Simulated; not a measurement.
# MnSe: varying the input

The task: vary one input for MnSe at random, run each variation, and where one fails, undo its changes one group at a time.

The COD entry's cell or inner coordinates are ideal or old and differ from later refinements, so a difference from it is no clean test against experiment.

Method: DFT PBE, scalar-relativistic, plane waves, PAW for the reference; the trials change it, as their inputs show.

4 further runs of the same task are left out: 3 that didn't finish, 1 set aside as unsound or not needed.

## Step 1: The structure to begin with

The structure is cubic, space group Fm-3m (No. 225). Conventional cell: a = 5.448 Å, b = 5.448 Å, c = 5.448 Å, α = 90.00°, β = 90.00°, γ = 90.00°. Mn (site symmetry m-3m) has 6 Se at 2.72 Å as nearest neighbours. Se (site symmetry m-3m) has 6 Mn at 2.72 Å as nearest neighbours.

As a file:

```cif
data_structure
_symmetry_space_group_name_H-M 'P 1'
_symmetry_Int_Tables_number 1
_cell_length_a 3.8523
_cell_length_b 3.8523
_cell_length_c 3.8523
_cell_angle_alpha 60.000
_cell_angle_beta 60.000
_cell_angle_gamma 60.000
_cell_volume 40.43
loop_
_atom_site_label
_atom_site_type_symbol
_atom_site_fract_x
_atom_site_fract_y
_atom_site_fract_z
_atom_site_occupancy
Mn1 Mn 0.00000 0.00000 0.00000 1
Se1 Se 0.50000 0.50000 0.50000 1
```

The structure comes from the Crystallography Open Database; it is used as listed.

## Step 2: The reference input

File input.yaml:

```yaml
crystal:
  lattice:
    - [0.0, 2.724, 2.724]
    - [2.724, 0.0, 2.724]
    - [2.724, 2.724, 0.0]
  atoms:
    - { symbol: Mn, position: [0.0, 0.0, 0.0], spin: 4.0 }
    - { symbol: Se, position: [0.5, 0.5, 0.5] }
basis:
  ecutwfc: 420
kpoints:
  mp_grid: { grid: [4, 4, 4] }
hamiltonian:
  xc: pbe
scf:
  occupations: { method: gaussian, width: 0.1 }
  lower_state_search: "off"
output:
  forces: true
  stress: true
  eigenvalues: true
  populations: true
magnetization:
  spin_polarized: true
```

Its results, from an earlier run: -4684.2589 eV/atom at zero smearing, pressure -2.30 GPa, largest force 0.000 eV/Å, no gap on the mesh, site moments Mn +4.22, Se +0.10 μB, in 12 SCF cycles and 4.3 s.

These settings were drawn at random to show what each does; none of the numbers is a converged property of the crystal. Energies are extrapolated to zero smearing. Many trials also carry a cap on SCF cycles, which stays when other changes are undone.

## Step 3: Trial 1

input.yaml: that of step 2 with these lines changed.

```diff
@@ -6,4 +6,4 @@
   atoms:
-    - { symbol: Mn, position: [0.0, 0.0, 0.0], spin: 4.0 }
-    - { symbol: Se, position: [0.5, 0.5, 0.5] }
+    - { symbol: Mn, position: [0.0367107195, -0.0367107195, 0.0367107195], spin: 4.64 }
+    - { symbol: Se, position: [0.5, 0.5, 0.5], spin: 0.11 }
 basis:
```

On the command line:

```console
$ dft run input.yaml --threads 1 --pin off --max-ram 1331MiB --backend cpu --events-out ev --progress --plain --runs-dir out
```

What it wrote, cut to the lines that bear on the results:

```text
[...]
SCF converged after 19 iterations
an eigenvalue changed by more than its tolerance at an iteration that met the thresholds in force, so the SCF went on 2 times, its first undamped step at iteration 17: the last check found none over its tolerance
Magnetization: 4.6665 μB (17.8333 up, 13.1667 down)
Absolute magnetization: 4.6670 μB (∫|ρ↑−ρ↓|, with the PAW one-centre terms)
Spin contamination: 0.0386 ħ² per cell (⟨S²⟩ above its minimum at these occupations)
Per-site moments (μB) at R_I (Å): [(4.1193249358225295, 1.0411500000676501), (0.10220010309055277, 1.0411500000676501)]
Free energy (F): -9368.466186 eV
[...]
E sigma→0 (E₀):  -9368.461491 eV
Entropy (-TS):   -0.009391 eV (-4.695 meV/atom)
Fermi energy:    11.262852 eV
[...]
--- Forces (eV/Å), atoms counted from 1 ---
  atom   1  Mn     0.00000000    -0.63275239     0.00000000
  atom   2  Se     0.00000000     0.63276135     0.00000000
[...]
--- Stress (GPa, compression-positive) ---
       -2.154282      -0.000000       0.000000
       -0.000000       1.813204       0.000000
        0.000000       0.000000      -2.154282
  P = ⅓ Tr σ = -0.8318 GPa (-8.318 kbar)
--- Band table (eV; the first three rows and the last of 26) ---
  k-point 0 ↑: bands = ["-70.8985", "-39.6557", "-39.6557", "-39.6458", "-36.8345", "-36.8319", "-36.8283", "-36.8260", "-36.8260", "-3.4300", "7.5258", "7.5791", "7.5791", "7.6886", "7.7784", "9.7526", "9.7526", "9.8847", "12.1013", "19.2157", "19.2157", "19.2710"]
[...]
--- Löwdin populations: 2 sites ---
  site symbol       q [e]    m [muB]
     0     Mn     14.0307     4.4317
     1     Se     16.8261     0.2024
  spilling = 0.004620 (of n_electrons = 31.000000)
```

It took 9.2 s on 1 thread of an x86-64 CPU, shared host; peak memory 0.33 GiB.

The run converges in 19 SCF iterations on 13 irreducible k-points: energy 28.2 meV per atom above the reference, pressure -0.83 GPa, largest force 0.633 eV/Å, no gap on the mesh, cell moment 4.67 μB.

## Step 4: Trial 2

input.yaml: that of step 2 with these lines changed.

```diff
@@ -6,4 +6,4 @@
   atoms:
-    - { symbol: Mn, position: [0.0, 0.0, 0.0], spin: 4.0 }
-    - { symbol: Se, position: [0.5, 0.5, 0.5] }
+    - { symbol: Mn, position: [0.0, 0.0, 0.0], spin: 4.64 }
+    - { symbol: Se, position: [0.5, 0.5, 0.5], spin: 0.11 }
 basis:
@@ -13,3 +13,3 @@
 hamiltonian:
-  xc: pbe
+  xc: pbesol
 scf:
```

On the command line:

```console
$ dft run input.yaml --threads 1 --pin off --max-ram 1331MiB --backend cpu --events-out ev --progress --plain --runs-dir out
```

What it wrote, cut to the lines that bear on the results:

```text
Warning: RAYON_NUM_THREADS=1 ignored (pool sized by the plan → 1); use --threads N
[...]
Pseudopotentials: kind: paw
Pseudopotential: Mn, paw, valence charge 15, recommended cutoff 420 eV (normal), Mn.paw
Pseudopotential: Se, paw, valence charge 16, recommended cutoff 420 eV (normal), Se.paw
Functional definition: PBEsol
[...]
Crystal: 2 atoms, lattice volume = 40.425 Å³
Basis set: ecut = 420 eV, 749 PW (Γ), exchange–correlation on 54×54×54 points (8 copies of the dense FFT grid, shifted against one another)
Bands: 22, of which v1, the nominal top of the filled ones, is band 16 counted from 1 (15 counted from 0)
Symmetry: 48 space group operations
Space group: Fm-3m (ITA 225), of the structure as read, at distance tolerance 3.4e-5 Å
Magnetic group: BNS 225.116 (UNI 1618), of the structure as read, at distance tolerance 3.4e-5 Å
k-points: 8 of 64
[...]
Starting moments: Σ|m| = 4.75 μB on 2 of 2 sites
[...]
Absolute magnetization: 4.5816 μB (∫|ρ↑−ρ↓|, with the PAW one-centre terms)
Spin contamination: 0.0463 ħ² per cell (⟨S²⟩ above its minimum at these occupations)
Per-site moments (μB) at R_I (Å): [(4.1799847063345865, 1.1236500000000003), (0.08583326751521077, 1.1236500000000003)]
Free energy (F): -9293.327244 eV
[...]
E sigma→0 (E₀):  -9293.320307 eV
Entropy (-TS):   -0.013873 eV (-6.937 meV/atom)
Fermi energy:    11.138645 eV
[...]
--- Forces (eV/Å), atoms counted from 1 ---
  atom   1  Mn    -0.00000000     0.00000000     0.00000000
  atom   2  Se    -0.00000000     0.00000000     0.00000000
[...]
--- Stress (GPa, compression-positive) ---
       -6.450975      -0.000000      -0.000000
       -0.000000      -6.450975      -0.000000
       -0.000000       0.000000      -6.450975
  P = ⅓ Tr σ = -6.4510 GPa (-64.510 kbar)
--- Band table (eV; the first three rows and the last of 16) ---
[... band rows left out ...]
[...]
--- Löwdin populations: 2 sites ---
  site symbol       q [e]    m [muB]
     0     Mn     14.0619     4.3987
     1     Se     16.7906     0.1534
  spilling = 0.004758 (of n_electrons = 31.000000)
```

Run time: 4.1 s. Hardware: 1 thread of an x86-64 CPU, shared host; peak memory 0.32 GiB.

The run converges in 14 SCF iterations on 8 irreducible k-points: pressure -6.45 GPa, no gap on the mesh, cell moment 4.58 μB.

## Step 5: Trial 3

File input.yaml:

```yaml
crystal:
  lattice:
    - [0.0, 2.724, 2.724]
    - [2.724, 0.0, 2.724]
    - [2.724, 2.724, 0.0]
  atoms:
    - { symbol: Mn, position: [0.0, 0.0, 0.0], spin: 4.64 }
    - { symbol: Se, position: [0.5, 0.5, 0.5], spin: 0.11 }
basis:
  ecutwfc: 420
kpoints:
  mp_grid: { grid: [2, 1, 3] }
hamiltonian:
  xc: pbe
scf:
  occupations: { method: fixed }
  lower_state_search: "off"
  n_extra_bands: 3
  max_iter: 99
output:
  forces: true
  stress: true
  eigenvalues: true
  populations: true
magnetization:
  spin_polarized: true
```

On the command line:

```console
$ dft run input.yaml --threads 1 --pin off --max-ram 1331MiB --backend cpu --events-out ev --progress --plain --runs-dir out
```

What it wrote:

```text
Error: inconsistent input (scf.occupations.method, magnetization): a σ = 0 step fill (method: fixed, or a smearing width below the step floor) cannot realise an odd electron count (31) without a locked total moment — the per-k integer fill puts the same N_el/2 bands in each spin channel; set magnetization.spin_polarized: true with magnetization.spin_locking.lock_magnetization: hard and an odd magnetization.initial_magnetization (the unpaired electron then fills one channel), or use a smearing method with a finite width, such as fermi_dirac
```

Run time: 0.25 s. Hardware: 1 thread, shared host; peak memory 0.08 GiB.

The program refuses the input.

## Step 6: Trial 3, with the occupations set back

input.yaml: that of step 5 with these lines changed.

```diff
@@ -15,3 +15,3 @@
 scf:
-  occupations: { method: fixed }
+  occupations: { method: gaussian, width: 0.1 }
   lower_state_search: "off"
```

On the command line:

```console
$ dft run input.yaml --threads 1 --pin off --max-ram 1331MiB --backend cpu --events-out ev --progress --plain --runs-dir out
```

What it wrote, cut to the lines that bear on the results:

```text
Warning: crystal.symmetry: narrowed to the stabiliser of the k-point mesh — unitary ops 48 → 4; excluded 44 operations that carry a point of the 2×1×3 mesh (shift [0, 0, 0]) off the mesh (the run samples exactly the mesh kpoints.mp_grid names, as under crystal.symmetry.detect: false, and [...]
Warning: the band count 19 (scf.n_extra_bands) hosts the net moment |M| = 4.7500 μB (N_el = 31) but caps the reachable moment at 2·n_bands − N_el = 7.0000 μB, below the 22 bands that the automatic rule leaves for it — a moment growing past the seed, or the majority channel's smearing [...]
Warning: RAYON_NUM_THREADS=1 ignored (pool sized by the plan → 1); use --threads N
scf.n_extra_bands = 3 over 16 filled bands (N_el = 31.0): the run solves 19 bands
[...]
Pseudopotentials: kind: paw
Pseudopotential: Mn, paw, valence charge 15, recommended cutoff 420 eV (normal), Mn.paw
Pseudopotential: Se, paw, valence charge 16, recommended cutoff 420 eV (normal), Se.paw
Functional definition: PBE
[...]
Crystal: 2 atoms, lattice volume = 40.425 Å³
Basis set: ecut = 420 eV, 749 PW (Γ), exchange–correlation on 54×54×54 points (8 copies of the dense FFT grid, shifted against one another)
[...]
SCF converged after 17 iterations
Magnetization: 3.0157 μB (17.0078 up, 13.9922 down)
Absolute magnetization: 3.4813 μB (∫|ρ↑−ρ↓|, with the PAW one-centre terms)
Spin contamination: 0.0937 ħ² per cell (⟨S²⟩ above its minimum at these occupations)
Per-site moments (μB) at R_I (Å): [(3.082235375364999, 1.1236500000000003), (-0.1778155813513716, 1.1236500000000003)]
Free energy (F): -9366.627820 eV
[...]
E sigma→0 (E₀):  -9366.622366 eV
Entropy (-TS):   -0.010909 eV (-5.455 meV/atom)
Fermi energy:    11.404044 eV
[...]
--- Forces (eV/Å), atoms counted from 1 ---
  atom   1  Mn    -0.00000000     0.00000000    -0.00000000
  atom   2  Se    -0.00000000     0.00000000    -0.00000000
[...]
--- Stress (GPa, compression-positive) ---
       -7.600462      -0.801354       5.434954
       -0.801225      -9.009022       0.801225
        5.434954       0.801354      -7.600462
  P = ⅓ Tr σ = -8.0700 GPa (-80.700 kbar)
--- Band table (eV; the first three rows and the last of 8) ---
  k-point 0 ↑: bands = ["-69.7507", "-38.7746", "-38.4065", "-38.3888", "-37.1068", "-37.1010", "-37.0596", "-37.0297", "-37.0210", "-3.3598", "8.3745", "8.4430", "8.7321", "8.8765", "8.8777", "9.5959", "9.6958", "9.7161", "12.3450"]
[...]
--- Löwdin populations: 2 sites ---
  site symbol       q [e]    m [muB]
     0     Mn     14.4219     3.2678
     1     Se     16.4313    -0.2339
  spilling = 0.004734 (of n_electrons = 31.000000)
```

It took 3.2 s on 1 thread of an x86-64 CPU, shared host; peak memory 0.31 GiB.

The run converges in 17 SCF iterations on 4 irreducible k-points: energy 948 meV per atom above the reference, pressure -8.07 GPa, no gap on the mesh, cell moment 3.02 μB. It warns that the mesh lowers the symmetry.

## Step 7: Trial 4

File input.yaml:

```yaml
crystal:
  lattice:
    - [0.0, 2.724, 2.724]
    - [2.724, 0.0, 2.724]
    - [2.724, 2.724, 0.0]
  atoms:
    - { symbol: Mn, position: [0.0, 0.0, 0.0], spin: 4.64 }
    - { symbol: Se, position: [0.5, 0.5, 0.5], spin: 0.11 }
basis: {}
kpoints:
  mp_grid: { grid: [1, 4, 3] }
hamiltonian:
  xc: pbe
scf:
  occupations: { method: gaussian, width: 0.1 }
  lower_state_search: "off"
output:
  forces: true
  stress: true
  eigenvalues: true
  populations: true
magnetization:
  spin_polarized: true
accuracy: high
```

On the command line:

```console
$ dft run input.yaml --threads 1 --pin off --max-ram 1331MiB --backend cpu --events-out ev --progress --plain --runs-dir out
```

What it wrote, cut to the lines that bear on the results:

```text
Warning: crystal.symmetry: narrowed to the stabiliser of the k-point mesh — unitary ops 48 → 4; excluded 44 operations that carry a point of the 1×4×3 mesh (shift [0, 0, 0]) off the mesh (the run samples exactly the mesh kpoints.mp_grid names, as under crystal.symmetry.detect: false, and [...]
Warning: RAYON_NUM_THREADS=1 ignored (pool sized by the plan → 1); use --threads N
[...]
Pseudopotentials: kind: paw
Pseudopotential: Mn, paw, valence charge 15, recommended cutoff 420 eV (normal), Mn.paw
Pseudopotential: Se, paw, valence charge 16, recommended cutoff 420 eV (normal), Se.paw
Functional definition: PBE
[...]
Crystal: 2 atoms, lattice volume = 40.425 Å³
Basis set: ecut = 420 eV, 749 PW (Γ), exchange–correlation on 60×60×60 points (8 copies of the dense FFT grid, shifted against one another)
Bands: 22, of which v1, the nominal top of the filled ones, is band 16 counted from 1 (15 counted from 0)
Symmetry: 4 space group operations
k-points: 7 of 12
[...]
Starting moments: Σ|m| = 4.75 μB on 2 of 2 sites
[...]
SCF converged after 18 iterations
Magnetization: 4.1187 μB (17.5593 up, 13.4407 down)
Absolute magnetization: 4.1630 μB (∫|ρ↑−ρ↓|, with the PAW one-centre terms)
Spin contamination: 0.0716 ħ² per cell (⟨S²⟩ above its minimum at these occupations)
Per-site moments (μB) at R_I (Å): [(3.846246275039695, 1.1236500000000003), (0.03493869252072465, 1.1236500000000003)]
Free energy (F): -9366.968359 eV
[...]
E sigma→0 (E₀):  -9366.962577 eV
Entropy (-TS):   -0.011562 eV (-5.781 meV/atom)
Fermi energy:    11.230783 eV
[...]
--- Forces (eV/Å), atoms counted from 1 ---
  atom   1  Mn     0.00000000     0.00000000     0.00000000
  atom   2  Se     0.00000000     0.00000000     0.00000000
[...]
--- Stress (GPa, compression-positive) ---
       -2.638598       0.399366      -0.399366
        0.399366       1.193320       4.780371
       -0.399366       4.780371       1.193320
  P = ⅓ Tr σ = -0.0840 GPa (-0.840 kbar)
--- Band table (eV; the first three rows and the last of 14) ---
[... band rows left out ...]
[...]
--- Löwdin populations: 2 sites ---
  site symbol       q [e]    m [muB]
     0     Mn     14.2518     4.0458
     1     Se     16.6080     0.0635
  spilling = 0.004521 (of n_electrons = 31.000000)
```

Wall time 4.6 s (1 thread of an x86-64 CPU, shared host); peak memory 0.32 GiB.

The run converges in 18 SCF iterations on 7 irreducible k-points: energy 778 meV per atom above the reference, pressure -0.08 GPa, no gap on the mesh, cell moment 4.12 μB. It warns that the mesh lowers the symmetry.

(Part 1 of 2 ends here.)
